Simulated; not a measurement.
**Ionising lanthanum step by step, La to La¹⁰⁺**

How much does each further electron of lanthanum cost? Each ion is computed in its NIST ground configuration. Each value is a difference of total energies (Δ-SCF).

Method: Dirac Kohn-Sham, PBE, spin-unpolarised, spherical densities, finite nucleus; open shells are shared between the two j in proportion to 2j + 1. Code: a radial shooting solver on a logarithmic mesh, Libxc functionals.

## (1) Starting point

```
element             : lanthanum (Z = 57)
charges             : 0 to 10
first configuration : [Xe] 5d1 6s2
last configuration  : [Kr] 4d10 5s1
```

The outer shells:

La
```
[Xe] core
5d [↑ ][  ][  ][  ][  ]
6s [↑↓]
```

La¹⁰⁺
```
[Kr] core
4d [↑↓][↑↓][↑↓][↑↓][↑↓]
5s [↑ ]
```

## (2) La, [Xe] 5d1 6s2

Input:

```text
Z 57
configuration [Xe] 5d1 6s2
relativity Dirac
functional pbe,pbe
spin unpolarised
j_filling average
nucleus finite rms 4.855 fm
c 137.035999084
```

## (3) La⁺, [Xe] 5d2

Input: that of step 2 with these lines changed.

```diff
@@ -1,3 +1,3 @@
 Z 57
-configuration [Xe] 5d1 6s2
+configuration [Xe] 5d2 6s0 4f0
 relativity Dirac
```

## (4) La²⁺, [Xe] 5d1

Input: that of step 3 with these lines changed.

```diff
@@ -1,3 +1,3 @@
 Z 57
-configuration [Xe] 5d2 6s0 4f0
+configuration [Xe] 5d1
 relativity Dirac
```

## (5) La³⁺, [Xe]

Input: that of step 4 with these lines changed.

```diff
@@ -1,3 +1,3 @@
 Z 57
-configuration [Xe] 5d1
+configuration [Xe] 6s0 4f0
 relativity Dirac
```

## (6) La⁴⁺, [Kr] 4d10 5s2 5p5

Input: that of step 5 with these lines changed.

```diff
@@ -1,3 +1,3 @@
 Z 57
-configuration [Xe] 6s0 4f0
+configuration [Kr] 4d10 5s2 5p5
 relativity Dirac
```

## (7) La⁵⁺, [Kr] 4d10 5s2 5p4

Input: that of step 6 with these lines changed.

```diff
@@ -1,3 +1,3 @@
 Z 57
-configuration [Kr] 4d10 5s2 5p5
+configuration [Kr] 4d10 5s2 5p4
 relativity Dirac
```

## (8) La⁶⁺, [Kr] 4d10 5s2 5p3

Input: that of step 7 with these lines changed.

```diff
@@ -1,3 +1,3 @@
 Z 57
-configuration [Kr] 4d10 5s2 5p4
+configuration [Kr] 4d10 5s2 5p3
 relativity Dirac
```

## (9) La⁷⁺, [Kr] 4d10 5s2 5p2

Input: that of step 8 with these lines changed.

```diff
@@ -1,3 +1,3 @@
 Z 57
-configuration [Kr] 4d10 5s2 5p3
+configuration [Kr] 4d10 5s2 5p2
 relativity Dirac
```

## (10) La⁸⁺, [Kr] 4d10 5s2 5p1

Input: that of step 9 with these lines changed.

```diff
@@ -1,3 +1,3 @@
 Z 57
-configuration [Kr] 4d10 5s2 5p2
+configuration [Kr] 4d10 5s2 5p1 6s0 4f0
 relativity Dirac
```

## (11) La⁹⁺, [Kr] 4d10 5s2

Input: that of step 10 with these lines changed.

```diff
@@ -1,3 +1,3 @@
 Z 57
-configuration [Kr] 4d10 5s2 5p1 6s0 4f0
+configuration [Kr] 4d10 5s2
 relativity Dirac
```

## (12) La¹⁰⁺, [Kr] 4d10 5s1

Input: that of step 11 with these lines changed.

```diff
@@ -1,3 +1,3 @@
 Z 57
-configuration [Kr] 4d10 5s2
+configuration [Kr] 4d10 5s1
 relativity Dirac
```

Q: Predict the outcome of this session. Wanted: for each run, species; configuration; Δ-SCF; −ε(HOMO); NIST; error.

**Answer**, as computed:

```tsv
species	configuration	Δ-SCF (eV)	−ε(HOMO) (eV)	NIST (eV)	error (%)
La	[Xe] 5d1 6s2	6.037	3.014	5.577 (exp.)	+8.3
La⁺	[Xe] 5d2	10.814	7.091	11.185 (exp.)	-3.3
La²⁺	[Xe] 5d1	18.938	14.592	19.177 (exp.)	-1.2
La³⁺	[Xe]	50.889	43.914	50.0 (semi-emp.)	+1.9
La⁴⁺	[Kr] 4d10 5s2 5p5	63.430	56.127	62 (semi-emp.)	+3.0
La⁵⁺	[Kr] 4d10 5s2 5p4	76.455	68.851	74 (theory)	+3.3
La⁶⁺	[Kr] 4d10 5s2 5p3	89.906	82.028	88 (theory)	+2.2
La⁷⁺	[Kr] 4d10 5s2 5p2	103.73	95.603	105 (theory)	-1.2
La⁸⁺	[Kr] 4d10 5s2 5p1	117.90	109.53	119 (theory)	-0.9
La⁹⁺	[Kr] 4d10 5s2	153.60	145.63	151 (semi-emp.)	+1.5
```

Reference values: NIST Atomic Spectra Database (exp. measured, semi-emp. semi-empirical, theory a theoretical value adopted there). The steepest step, after dividing by the final charge, comes at La³⁺ in [Xe], where the value goes from 18.938 to 50.889 eV. There the highest level belongs to another shell. Against the measured or semi-empirical entries the Δ-SCF values err by +1.7 % on average (signed), at worst +8.3 % (La). Minus the highest eigenvalue gives 50 to 95 % of the Δ-SCF value along the ladder. Spin polarisation and multiplet splitting are left out, so open shells lie too high by an amount that depends on their filling. Sharing an open shell by 2j + 1 raises it above the true ground level by a part of the spin-orbit splitting, which enters the differences from NIST.

**Sources of the measured values.**

From NIST Atomic Spectra Database: ionisation energy of La 5.5769 ± 0.0006 eV; ionisation energy of La⁺ 11.185 eV; ionisation energy of La²⁺ 19.1773 eV.

Timing: 11 timed runs behind this took 0.15 to 5.5 s of wall time each (median 0.16 s), on one thread (processor not recorded).
